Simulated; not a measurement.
# ZrIr2: properties at the relaxed cell

Aim: for ZrIr2, relax it again with other functionals.

Computed with an electronic-structure code (DFT PBE, scalar-relativistic, plane waves, PAW, unless a step's input says otherwise).

1 further run of the same task is left out (set aside as unsound or not needed).

## Step 1: The system as given

The structure is cubic, space group Fd-3m (No. 227). Conventional cell: a = 7.423 Å, b = 7.423 Å, c = 7.423 Å, α = 90.00°, β = 90.00°, γ = 90.00°. Zr (site symmetry -43m) is surrounded by 12 Ir at 3.08 Å and 4 Zr at 3.21 Å. Ir (site symmetry -3m) is surrounded by 6 Ir at 2.62 Å.

Structure file:

```cif
data_structure
_symmetry_space_group_name_H-M 'P 1'
_symmetry_Int_Tables_number 1
_cell_length_a 5.2491
_cell_length_b 5.2491
_cell_length_c 5.2491
_cell_angle_alpha 60.000
_cell_angle_beta 60.000
_cell_angle_gamma 60.000
_cell_volume 102.27
loop_
_atom_site_label
_atom_site_type_symbol
_atom_site_fract_x
_atom_site_fract_y
_atom_site_fract_z
_atom_site_occupancy
Zr1 Zr 0.50000 0.50000 0.50000 1
Zr2 Zr 0.75000 0.75000 0.75000 1
Ir1 Ir 0.12500 0.12500 0.12500 1
Ir2 Ir 0.62500 0.12500 0.12500 1
Ir3 Ir 0.12500 0.12500 0.62500 1
Ir4 Ir 0.12500 0.62500 0.12500 1
```

It is the result of an earlier relaxation at this level (volume 17.04 Å³/atom; gap on the mesh: none (metal)).

## Step 2: Relaxing with PBEsol

File input.yaml:

```yaml
crystal:
  lattice:
    - [0.0, 3.7116815265, 3.7116815265]
    - [3.7116815265, 0.0, 3.7116815265]
    - [3.7116815265, 3.7116815265, 0.0]
  atoms:
    - { symbol: Zr, position: [0.5, 0.5, 0.5] }
    - { symbol: Zr, position: [0.75, 0.75, 0.75] }
    - { symbol: Ir, position: [0.125, 0.125, 0.125] }
    - { symbol: Ir, position: [0.625, 0.125, 0.125] }
    - { symbol: Ir, position: [0.125, 0.125, 0.625] }
    - { symbol: Ir, position: [0.125, 0.625, 0.125] }
basis:
  ecutwfc: 420
kpoints:
  mp_grid: { grid: [8, 8, 8] }
hamiltonian:
  xc: pbesol
scf:
  occupations: { method: gaussian, width: 0.1 }
output:
  forces: true
  stress: true
  eigenvalues: true
relax:
  adjacent_minimum: "off"
  f_tol: 0.005
  max_steps: 50
  cell: { stress_tol: 0.05 }
```

On the command line:

```console
> dft run input.yaml --threads 1 --pin off --max-ram 2560MiB --backend cpu --events-out ev --progress --plain --runs-dir out
```

What it wrote:

```text
Warning: RAYON_NUM_THREADS=1 ignored (pool sized by the plan → 1); use --threads N
Engine: dft, x86_64-unknown-linux-gnu
Pseudopotentials: kind: paw
Pseudopotential: Zr, paw, valence charge 12, recommended cutoff 420 eV (normal), Zr.paw
Pseudopotential: Ir, paw, valence charge 17, recommended cutoff 420 eV (normal), Ir.paw
Functional definition: PBEsol
  exchange = pbesol_x
  correlation = pbesol_c
Crystal: 6 atoms, lattice volume = 102.269 Å³
Basis set: ecut = 420 eV, 1989 PW (Γ), exchange–correlation on 72×72×72 points (8 copies of the dense FFT grid, shifted against one another)
Bands: 56, of which v1, the nominal top of the filled ones, is band 46 counted from 1 (45 counted from 0)
Symmetry: 48 space group operations
Space group: Fd-3m (ITA 227), of the structure as read, at distance tolerance 4.7e-5 Å
k-points: 29 of 512
Non-local potential: Zr, projectors of the file, l = 0: 3, l = 1: 2, l = 2: 2, l = 3: 2
Non-local potential: Ir, projectors of the file, l = 0: 3, l = 1: 2, l = 2: 2, l = 3: 1
PAW form: soft (Blöchl's): semilocal exchange-correlation on the pseudo side does not see the compensation charge
PAW frozen core: Zr, regenerated for the run's functional, and the local potential with it (the file was generated under x = pbe(κ = 0.804, μ = 0.2195149727645171), c = pbe(β = 0.06672455060314922))
PAW frozen core: Ir, regenerated for the run's functional, and the local potential with it (the file was generated under x = pbe(κ = 0.804, μ = 0.2195149727645171), c = pbe(β = 0.06672455060314922))
PAW one-centre angular grid: Zr, 590 points (default); XC on 64 Gauss nodes
PAW one-centre angular grid: Ir, 590 points (default); XC on 64 Gauss nodes
Initial density: superposition of atomic densities (neutral atoms: chi_scale 0, normalization atom), corrected by the library's trained network
Initial wavefunctions: pseudopotential atomic-orbital guess
Functional: x = pbesol(κ = 0.804, μ = 0.12345679012345678), c = pbesol(β = 0.046)
SCF iter   1: F=—  HF=-55457.436022 eV  |F-HF|=—  |Δ(HF+E_count)|=         —  Δρ=7.86e-3  dr2=1.12e-1  ethr=1.77e-3  ⟨swp⟩=4.7  Hψ=5004  notcnv=0
preconditioner: auto → Kerker (q_TF=auto, 2.681 Å⁻¹)  [metal: Δε(μ)=0.021 eV  Ē_g=5.349 eV  σ=0.100 eV  W_gap=0.12  n_scr=26 (ndim 8)  ℏωp=24.4 eV  f_vac=0.000  D(μ)=7.15/eV (n_scr^D=64)]
SCF iter   2: F=—  HF=-55457.427758 eV  |F-HF|=—  |Δ(HF+E_count)|=   8.26e-3  Δρ=3.87e-3  dr2=2.66e-2  ethr=1.21e-4  ⟨swp⟩=1.0  Hψ=1885  notcnv=0
SCF iter   3: F=—  HF=-55457.425101 eV  |F-HF|=—  |Δ(HF+E_count)|=   2.66e-3  Δρ=5.05e-4  dr2=2.49e-4  ethr=2.89e-5  ⟨swp⟩=2.1  Hψ=1903  notcnv=0
SCF iter   4: F=—  HF=-55457.425082 eV  |F-HF|=—  |Δ(HF+E_count)|=   1.90e-5  Δρ=1.02e-4  dr2=1.22e-5  ethr=2.70e-7  ⟨swp⟩=2.2  Hψ=2339  notcnv=0
SCF iter   5: F=—  HF=-55457.425086 eV  |F-HF|=—  |Δ(HF+E_count)|=   3.34e-6  Δρ=2.50e-5  dr2=5.81e-7  ethr=1.33e-8  ⟨swp⟩=2.4  Hψ=2196  notcnv=0
SCF iter   6: F=-55457.425086 eV  HF=-55457.425086 eV  |F-HF|=1.88e-8  |Δ(HF+E_count)|=   9.53e-8  Δρ=4.12e-6  dr2=3.17e-8  ethr=1.09e-10  ⟨swp⟩=7.2  Hψ=6256  notcnv=0
SCF 1 converged in 6 iterations: F = -55457.425086 eV  dr2 = 3.17e-8
relax step   1: F+E_penalty+E_count = -55457.42508562 eV  Δ(F+E_penalty+E_count) = +0.000e0 eV  max|allowed force component| = 1.503e-17 eV/Å  Δτ_max = 0.0000 Å  P = -7.868 GPa  Ω = 102.269 Å³  (6 SCF iters, dr2 threshold 1.00e-7 eV, accepted)
Crystal: 6 atoms, lattice volume = 92.608 Å³
Basis set: ecut = 420 eV, 1837 PW (Γ), exchange–correlation on 72×72×72 points (8 copies of the dense FFT grid, shifted against one another)
Initial density: handed on by an earlier stage of this run
Initial wavefunctions: those handed on with the density
iter 1 solved again at ethr=1.20e-3 eV; its pass at ethr=3.10e-3 eV (dr2=1.10e0 eV) is discarded
SCF iter   1: F=—  HF=-55457.225357 eV  |F-HF|=—  |Δ(HF+E_count)|=         —  Δρ=2.04e-2  dr2=1.11e0  ethr=1.20e-3  ⟨swp⟩=1.0  Hψ=6581  notcnv=0
preconditioner: auto → Kerker (q_TF=auto, 2.725 Å⁻¹)  [metal: Δε(μ)=0.002 eV  Ē_g=10.960 eV  σ=0.100 eV  W_gap=0.01  n_scr=26 (ndim 8)  ℏωp=28.9 eV  f_vac=0.000  D(μ)=6.10/eV (n_scr^D=58)]
SCF iter   2: F=—  HF=-55457.139231 eV  |F-HF|=—  |Δ(HF+E_count)|=   8.61e-2  Δρ=1.06e-2  dr2=3.23e-1  ethr=1.20e-3  ⟨swp⟩=1.0  Hψ=1624  notcnv=0
SCF iter   3: F=—  HF=-55457.102906 eV  |F-HF|=—  |Δ(HF+E_count)|=   3.63e-2  Δρ=1.43e-3  dr2=3.79e-3  ethr=3.51e-4  ⟨swp⟩=1.5  Hψ=1678  notcnv=0
SCF iter   4: F=—  HF=-55457.102170 eV  |F-HF|=—  |Δ(HF+E_count)|=   7.36e-4  Δρ=2.27e-4  dr2=2.84e-5  ethr=4.12e-6  ⟨swp⟩=2.1  Hψ=2294  notcnv=0
SCF iter   5: F=—  HF=-55457.102186 eV  |F-HF|=—  |Δ(HF+E_count)|=   1.57e-5  Δρ=4.50e-5  dr2=1.49e-6  ethr=3.09e-8  ⟨swp⟩=2.2  Hψ=2406  notcnv=0
SCF iter   6: F=-55457.102186 eV  HF=-55457.102186 eV  |F-HF|=4.34e-8  |Δ(HF+E_count)|=   6.95e-8  Δρ=1.01e-5  dr2=1.11e-7  ethr=6.52e-10  ⟨swp⟩=5.6  Hψ=6293  notcnv=0
SCF 2 converged in 6 iterations: F = -55457.102186 eV  dr2 = 1.11e-7
relax step   2: F+E_penalty+E_count = -55457.10218596 eV  Δ(F+E_penalty+E_count) = +3.229e-1 eV  max|allowed force component| = 4.433e-17 eV/Å  Δτ_max = 0.0000 Å  P = +21.339 GPa  Ω = 92.608 Å³  energy of the carried Pulay correction = +3.030e-3 eV  (6 SCF iters, dr2 threshold 6.00e-7 eV, rejected (line search))
Crystal: 6 atoms, lattice volume = 99.474 Å³
Basis set: ecut = 420 eV, 1917 PW (Γ), exchange–correlation on 72×72×72 points (8 copies of the dense FFT grid, shifted against one another)
iter 1 solved again at ethr=7.88e-4 eV; its pass at ethr=3.10e-3 eV (dr2=7.25e-1 eV) is discarded
SCF iter   1: F=—  HF=-55457.582571 eV  |F-HF|=—  |Δ(HF+E_count)|=         —  Δρ=1.56e-2  dr2=7.28e-1  ethr=7.88e-4  ⟨swp⟩=1.0  Hψ=6441  notcnv=0
preconditioner: auto → Kerker (q_TF=auto, 2.693 Å⁻¹)  [metal: Δε(μ)=0.008 eV  Ē_g=10.645 eV  σ=0.100 eV  W_gap=0.05  n_scr=26 (ndim 8)  ℏωp=27.9 eV  f_vac=0.000  D(μ)=6.71/eV (n_scr^D=64)]
SCF iter   2: F=—  HF=-55457.526862 eV  |F-HF|=—  |Δ(HF+E_count)|=   5.57e-2  Δρ=8.00e-3  dr2=2.06e-1  ethr=7.88e-4  ⟨swp⟩=1.0  Hψ=1624  notcnv=0
SCF iter   3: F=—  HF=-55457.504982 eV  |F-HF|=—  |Δ(HF+E_count)|=   2.19e-2  Δρ=9.59e-4  dr2=1.20e-3  ethr=2.24e-4  ⟨swp⟩=1.3  Hψ=1650  notcnv=0
SCF iter   4: F=—  HF=-55457.504835 eV  |F-HF|=—  |Δ(HF+E_count)|=   1.47e-4  Δρ=1.63e-4  dr2=3.06e-5  ethr=1.30e-6  ⟨swp⟩=2.0  Hψ=2277  notcnv=0
SCF iter   5: F=—  HF=-55457.504844 eV  |F-HF|=—  |Δ(HF+E_count)|=   8.93e-6  Δρ=3.39e-5  dr2=9.98e-7  ethr=3.32e-8  ⟨swp⟩=1.3  Hψ=1649  notcnv=0
SCF iter   6: F=—  HF=-55457.504838 eV  |F-HF|=—  |Δ(HF+E_count)|=   6.19e-6  Δρ=6.40e-6  dr2=5.17e-8  ethr=1.08e-9  ⟨swp⟩=2.4  Hψ=2462  notcnv=0
SCF iter   7: F=—  HF=-55457.504838 eV  |F-HF|=—  |Δ(HF+E_count)|=   8.50e-9  Δρ=1.21e-6  dr2=1.45e-9  ethr=5.62e-11  ⟨swp⟩=2.3  Hψ=2772  notcnv=0
SCF iter   8: F=-55457.504838 eV  HF=-55457.504838 eV  |F-HF|=1.46e-11  |Δ(HF+E_count)|=  2.18e-10  Δρ=1.90e-7  dr2=2.16e-11  ethr=1.00e-12  ⟨swp⟩=4.4  Hψ=5803  notcnv=0
the search or the solves at the SCF's close seem to have found levels that the self-consistency loop had missed (the run counts 2). By its estimate they hold under 1e-12 electrons; where the run keeps them, the occupations were computed again with them
SCF 3 converged in 8 iterations: F = -55457.504838 eV  dr2 = 2.16e-11
relax step   3: F+E_penalty+E_count = -55457.50483785 eV  Δ(F+E_penalty+E_count) = -7.975e-2 eV  max|allowed force component| = 3.450e-17 eV/Å  Δτ_max = 0.0000 Å  P = -0.996 GPa  Ω = 99.474 Å³  energy of the carried Pulay correction = +8.469e-4 eV  (8 SCF iters, accepted)
Crystal: 6 atoms, lattice volume = 99.108 Å³
iter 1 solved again at ethr=1.98e-6 eV; its pass at ethr=3.10e-3 eV (dr2=1.82e-3 eV) is discarded
SCF iter   1: F=—  HF=-55457.506301 eV  |F-HF|=—  |Δ(HF+E_count)|=         —  Δρ=8.02e-4  dr2=1.89e-3  ethr=1.98e-6  ⟨swp⟩=1.2  Hψ=4834  notcnv=0
preconditioner: auto → Kerker (q_TF=auto, 2.695 Å⁻¹)  [metal: Δε(μ)=0.007 eV  Ē_g=10.620 eV  σ=0.100 eV  W_gap=0.04  n_scr=26 (ndim 8)  ℏωp=27.9 eV  f_vac=0.000  D(μ)=6.91/eV (n_scr^D=64)]
SCF iter   2: F=—  HF=-55457.506160 eV  |F-HF|=—  |Δ(HF+E_count)|=   1.41e-4  Δρ=4.14e-4  dr2=5.39e-4  ethr=1.98e-6  ⟨swp⟩=1.0  Hψ=1624  notcnv=0
SCF iter   3: F=—  HF=-55457.506106 eV  |F-HF|=—  |Δ(HF+E_count)|=   5.44e-5  Δρ=5.25e-5  dr2=3.70e-6  ethr=5.86e-7  ⟨swp⟩=1.3  Hψ=1639  notcnv=0
iter 4 did not close the SCF: its close was put off for the readings that it lacked (scf_convergence_deferred on its scf_iter line)
SCF iter   4: F=-55457.506105 eV  HF=-55457.506105 eV  |F-HF|=8.68e-8  |Δ(HF+E_count)|=   6.47e-7  Δρ=1.23e-5  dr2=1.31e-7  ethr=4.02e-9  ⟨swp⟩=2.1  Hψ=2371  notcnv=0
iter 5 did not close the SCF: its close was put off for the readings that it lacked (scf_convergence_deferred on its scf_iter line)
SCF iter   5: F=-55457.506105 eV  HF=-55457.506105 eV  |F-HF|=2.86e-9  |Δ(HF+E_count)|=   1.36e-8  Δρ=2.92e-6  dr2=7.91e-9  ethr=1.42e-10  ⟨swp⟩=2.8  Hψ=3164  notcnv=0
SCF iter   6: F=-55457.506105 eV  HF=-55457.506105 eV  |F-HF|=1.38e-10  |Δ(HF+E_count)|=  6.91e-10  Δρ=6.85e-7  dr2=4.66e-10  ethr=8.60e-12  ⟨swp⟩=1.0  Hψ=4225  notcnv=0
SCF 4 converged in 6 iterations: F = -55457.506105 eV  dr2 = 4.66e-10
relax step   4: F+E_penalty+E_count = -55457.50610544 eV  Δ(F+E_penalty+E_count) = -1.268e-3 eV  max|allowed force component| = 4.549e-17 eV/Å  Δτ_max = 0.0000 Å  P = -0.013 GPa  Ω = 99.108 Å³  energy of the carried Pulay correction = +9.594e-4 eV  (6 SCF iters, dr2 threshold 6.00e-7 eV, accepted)
Initial wavefunctions: pseudopotential atomic-orbital guess (no wavefunctions were taken with the density)
iter 1 solved again at ethr=8.87e-8 eV; its pass at ethr=3.10e-3 eV (dr2=8.16e-5 eV) is discarded
SCF iter   1: F=—  HF=-55457.505042 eV  |F-HF|=—  |Δ(HF+E_count)|=         —  Δρ=7.99e-5  dr2=1.05e-6  ethr=8.87e-8  ⟨swp⟩=3.0  Hψ=9291  notcnv=0
preconditioner: auto → Kerker (q_TF=auto, 2.695 Å⁻¹)  [metal: Δε(μ)=0.019 eV  Ē_g=10.610 eV  σ=0.100 eV  W_gap=0.11  n_scr=26 (ndim 8)  ℏωp=27.9 eV  f_vac=0.000  D(μ)=6.92/eV (n_scr^D=64)]
SCF iter   2: F=—  HF=-55457.505037 eV  |F-HF|=—  |Δ(HF+E_count)|=   4.87e-6  Δρ=4.16e-5  dr2=2.69e-7  ethr=1.14e-9  ⟨swp⟩=2.3  Hψ=2593  notcnv=0
SCF iter   3: F=—  HF=-55457.505037 eV  |F-HF|=—  |Δ(HF+E_count)|=   1.51e-8  Δρ=1.93e-6  dr2=9.56e-10  ethr=2.92e-10  ⟨swp⟩=2.0  Hψ=2174  notcnv=0
SCF iter   4: F=—  HF=-55457.505037 eV  |F-HF|=—  |Δ(HF+E_count)|=  2.76e-10  Δρ=2.54e-7  dr2=1.04e-10  ethr=1.04e-12  ⟨swp⟩=2.4  Hψ=2711  notcnv=0
iter 5 did not close the SCF: its close was put off for the readings that it lacked (scf_convergence_deferred on its scf_iter line)
SCF iter   5: F=-55457.505037 eV  HF=-55457.505037 eV  |F-HF|=1.46e-11  |Δ(HF+E_count)|=    0.00e0  Δρ=7.31e-8  dr2=3.74e-12  ethr=1.00e-12  ⟨swp⟩=1.0  Hψ=1624  notcnv=0
iter 6 did not close the SCF: its close was put off for the readings that it lacked (scf_convergence_deferred on its scf_iter line)
SCF iter   6: F=-55457.505037 eV  HF=-55457.505037 eV  |F-HF|=1.46e-11  |Δ(HF+E_count)|=  2.18e-11  Δρ=1.26e-8  dr2=9.51e-14  ethr=1.00e-12  ⟨swp⟩=1.0  Hψ=1624  notcnv=0
iter 7 did not close the SCF: its close was put off for the readings that it lacked (scf_convergence_deferred on its scf_iter line)
SCF iter   7: F=-55457.505037 eV  HF=-55457.505037 eV  |F-HF|=1.46e-11  |Δ(HF+E_count)|=  7.28e-12  Δρ=1.99e-9  dr2=3.24e-15  ethr=1.00e-12  ⟨swp⟩=1.0  Hψ=1624  notcnv=0
iter 8 did not close the SCF: its close was put off for the readings that it lacked (scf_convergence_deferred on its scf_iter line)
SCF iter   8: F=-55457.505037 eV  HF=-55457.505037 eV  |F-HF|=1.46e-11  |Δ(HF+E_count)|=  4.37e-11  Δρ=3.33e-10  dr2=8.93e-17  ethr=1.00e-12  ⟨swp⟩=1.0  Hψ=1624  notcnv=0
SCF iter   9: F=-55457.505037 eV  HF=-55457.505037 eV  |F-HF|=2.91e-11  |Δ(HF+E_count)|=  2.91e-11  Δρ=8.73e-11  dr2=8.16e-18  ethr=1.00e-12  ⟨swp⟩=1.0  Hψ=3366  notcnv=0
SCF 5 converged in 9 iterations: F = -55457.505037 eV  dr2 = 8.16e-18
relax step   5: F+E_penalty+E_count = -55457.50503726 eV  Δ(F+E_penalty+E_count) = +1.068e-3 eV  max|allowed force component| = 4.086e-17 eV/Å  Δτ_max = 0.0000 Å  P = +0.002 GPa  Ω = 99.108 Å³  stress off target by 1.60e-3 GPa  SCF on the basis re-selected at this cell (its energy is not comparable with the rows above)  (9 SCF iters)
basis re-selected at this cell: Δ(F+E_penalty+E_count) = +1.068e-3 eV, ΔP = +0.015 GPa vs the last step (what re-selecting the basis moved, of the pressure what is left beyond the Pulay correction that the steps carried, after the strain that the cell walked since its last selection, with what the two solves' SCF thresholds leave and, on support functions, any second-order correction that the steps lacked; it is no measure of the basis error at this ecutwfc). This SCF's stress stands 1.60e-3 GPa from its target on what of the cell is left free (relax.cell.stress_tol is 5.00e-2 GPa) and its largest allowed force component is 4.09e-17 eV/Å (relax.f_tol is 5.00e-3 eV/Å): within both
SCF converged after 9 iterations
Free energy (F): -55457.505037 eV
Harris-Foulkes:  -55457.505037 eV  (|F-HF|=2.91e-11)
Internal energy: -55457.470435 eV  (E = F + TS)
E sigma→0 (E₀):  -55457.487736 eV
Entropy (-TS):   -0.034602 eV (-5.767 meV/atom)
Fermi energy:    21.230266 eV
--- Per-component energies (eV) ---
  E_band       = -653.806925
  E_kinetic    = 3160.073566
  E_local      = -6759.783269  (includes V_loc(G=0)·N_el)
  E_nonlocal   = 465.739799
  E_hartree    = 2582.173442
  E_xc         = -1389.431077
  E_vxc        = -1582.766941  (∫ρ·V_xc dr)
  E_paw        = -42155.024300  (= ΣΔE_a)
  E_vpaw       = -1101.417269  (= ΣTr[D̂ρ^β])
  E_aug_tail   = 0.000303  (compensation charges beyond the density's cutoff)
  E_ewald      = -11362.611480
  E_core_change = 1.392580  (= ΣΔE_core)
  E_smearing   = -0.034602  (= −TS)
  E_closure    = -0.000000  (closes the sum)
  Σ components = -55457.505037   (vs F -55457.505037, Δ=0.00e0)
--- Forces (eV/Å), atoms counted from 1 ---
  atom   1  Zr     0.00000000     0.00000000     0.00000000
  atom   2  Zr    -0.00000000    -0.00000000    -0.00000000
  atom   3  Ir     0.00000000    -0.00000000    -0.00000000
  atom   4  Ir     0.00000000    -0.00000000     0.00000000
  atom   5  Ir     0.00000000    -0.00000000     0.00000000
  atom   6  Ir     0.00000000    -0.00000000    -0.00000000
  max |Σ_I F_I| component: 1.85e-17 eV/Å
--- Stress (GPa, compression-positive) ---
        0.001601       0.000000       0.000000
        0.000000       0.001601       0.000000
        0.000000       0.000000       0.001601
  P = ⅓ Tr σ = 0.0016 GPa (0.016 kbar)
--- Band table (eV; the first three rows and the last of 29) ---
  k-point 0: bands = ["-71.2429", "-71.1618", "-71.1618", "-71.1618", "-28.9031", "-28.3164", "-28.3164", "-28.3164", "-28.1144", "-28.1144", "-27.9538", "-27.8489", "-27.7567", "-27.7567", "-27.7567", "-27.7558", "-27.7558", "-27.7558", "-6.1228", "-6.1228", "-6.1228", "-5.8252", "-5.8252", "-5.8252", "11.3436", "13.8599", "14.5540", "14.5540", "14.5540", "16.1061", "16.1061", "16.3582", "16.3582", "16.3582", "19.4448", "19.4448", "19.7532", "19.7532", "19.7532", "20.1767", "20.1767", "20.2969", "20.2969", "20.2969", "20.3224", "20.3224", "20.3224", "22.2206", "22.8467", "22.8467", "22.8467", "23.5703", "23.5703", "23.5703", "25.2032", "25.2032"]
  k-point 1: bands = ["-71.2406", "-71.1641", "-71.1618", "-71.1618", "-28.8786", "-28.3149", "-28.3055", "-28.3055", "-28.1087", "-28.1087", "-27.9540", "-27.8519", "-27.7815", "-27.7740", "-27.7740", "-27.7567", "-27.7560", "-27.7560", "-6.1259", "-6.1259", "-6.1187", "-5.8316", "-5.8213", "-5.8213", "11.5219", "14.0009", "14.6227", "14.6535", "14.6535", "16.1702", "16.1702", "16.2428", "16.4062", "16.4062", "19.1635", "19.1635", "19.3795", "19.6293", "19.6293", "20.0043", "20.0043", "20.2456", "20.2732", "20.3348", "20.3348", "20.7194", "20.7194", "21.4031", "22.7407", "22.7407", "23.4337", "23.4337", "23.5076", "23.5702", "25.0758", "25.0758"]
  k-point 2: bands = ["-71.2345", "-71.1704", "-71.1618", "-71.1618", "-28.8147", "-28.3050", "-28.2792", "-28.2792", "-28.0880", "-28.0880", "-27.9740", "-27.8613", "-27.8333", "-27.8235", "-27.8235", "-27.7566", "-27.7559", "-27.7559", "-6.1332", "-6.1332", "-6.1146", "-5.8407", "-5.8124", "-5.8124", "12.0026", "14.3617", "14.8495", "14.9058", "14.9058", "15.9819", "16.3365", "16.3365", "16.6008", "16.6008", "18.5288", "18.7671", "18.7671", "18.9461", "18.9461", "19.4679", "20.0777", "20.0777", "20.2172", "20.4430", "20.4430", "20.9178", "21.1727", "21.1727", "22.2248", "22.2248", "23.4328", "23.4328", "23.5698", "24.0756", "24.9072", "24.9072"]
  k-point 28: bands = ["-71.2025", "-71.2025", "-71.1619", "-71.1619", "-28.4919", "-28.4919", "-28.1768", "-28.1768", "-28.0515", "-28.0515", "-27.9902", "-27.9902", "-27.8624", "-27.8624", "-27.8339", "-27.8339", "-27.8265", "-27.8265", "-6.1816", "-6.1816", "-5.9741", "-5.9741", "-5.7683", "-5.7683", "14.3307", "14.3307", "15.7814", "15.7814", "16.2476", "16.2476", "16.2687", "16.2687", "16.9640", "16.9640", "17.2851", "17.2851", "17.9220", "17.9220", "18.1042", "18.1042", "19.0025", "19.0025", "19.3837", "19.3837", "21.0130", "21.0130", "21.6998", "21.6998", "22.4839", "22.4839", "22.9902", "22.9902", "24.1598", "24.1598", "24.3445", "24.3445"]
--- Relaxed structure (4 steps of the walk, 3 accepted, 1 SCFs on fresh bases) ---
  F+E_penalty+E_count = -55457.50503726 eV   max|allowed force component| = 4.086e-17 eV/Å   (the final SCF, on the basis selected at the relaxed cell)
  cell:  # Å, volume = 99.1080 Å³
    - [1.7833802335331146e-34, 3.6730444331093595, 3.6730444331093595]
    - [3.6730444331093595, 5.732293316810959e-35, 3.6730444331093595]
    - [3.6730444331093595, 3.6730444331093595, 7.006136545231438e-35]
  atoms:
    - { symbol: Zr, position: [0.49999999999999994, 0.49999999999999994, 0.49999999999999994] }
    - { symbol: Zr, position: [0.75, 0.75, 0.75] }
    - { symbol: Ir, position: [0.12499999999999999, 0.12499999999999999, 0.12499999999999999] }
    - { symbol: Ir, position: [0.625, 0.125, 0.125] }
    - { symbol: Ir, position: [0.12499999999999999, 0.12499999999999999, 0.625] }
    - { symbol: Ir, position: [0.125, 0.625, 0.125] }
```

Wall time 1.7 min (1 thread of Intel Xeon at 2.50GHz (Skylake/Cascade Lake), shared host); peak memory 0.48 GiB.

Relaxation path:

| step | energy from step 1 (eV/cell) | largest force component (eV/Å) | pressure (GPa) | volume (Å³) |
| --- | --- | --- | --- | --- |
| 1 | 0.0000 | 0.0000 | -7.87 | 102.27 |
| 2 | 0.3229 | 0.0000 | 21.34 | 92.61 |
| 3 | -0.0798 | 0.0000 | -1.00 | 99.47 |
| 4 | -0.0810 | 0.0000 | -0.01 | 99.11 |
| 5 | -0.0800 | 0.0000 | 0.00 | 99.11 |

Step 1 is the start. Step 5 repeats the geometry before it on a plane-wave basis chosen anew for that cell, so its energy need not be comparable with the rows above. Step 2 was tried and not accepted.

Lengths and angles in the start's conventional setting:

|  | before | after | change |
| --- | --- | --- | --- |
| a (Å) | 7.423 | 7.346 | -1.0 % |
| b (Å) | 7.423 | 7.346 | -1.0 % |
| c (Å) | 7.423 | 7.346 | -1.0 % |
| volume (Å³/atom) | 17.04 | 16.52 | -3.1 % |
| shortest distance (Å) | 2.625 | 2.597 | -1.0 % |
| space group (0.01 Å) | Fd-3m | Fd-3m | same |

Forces and stress were held to the start's 48 operations: a distortion of lower symmetry was not tested.

(Continued in part 2 of 2.)
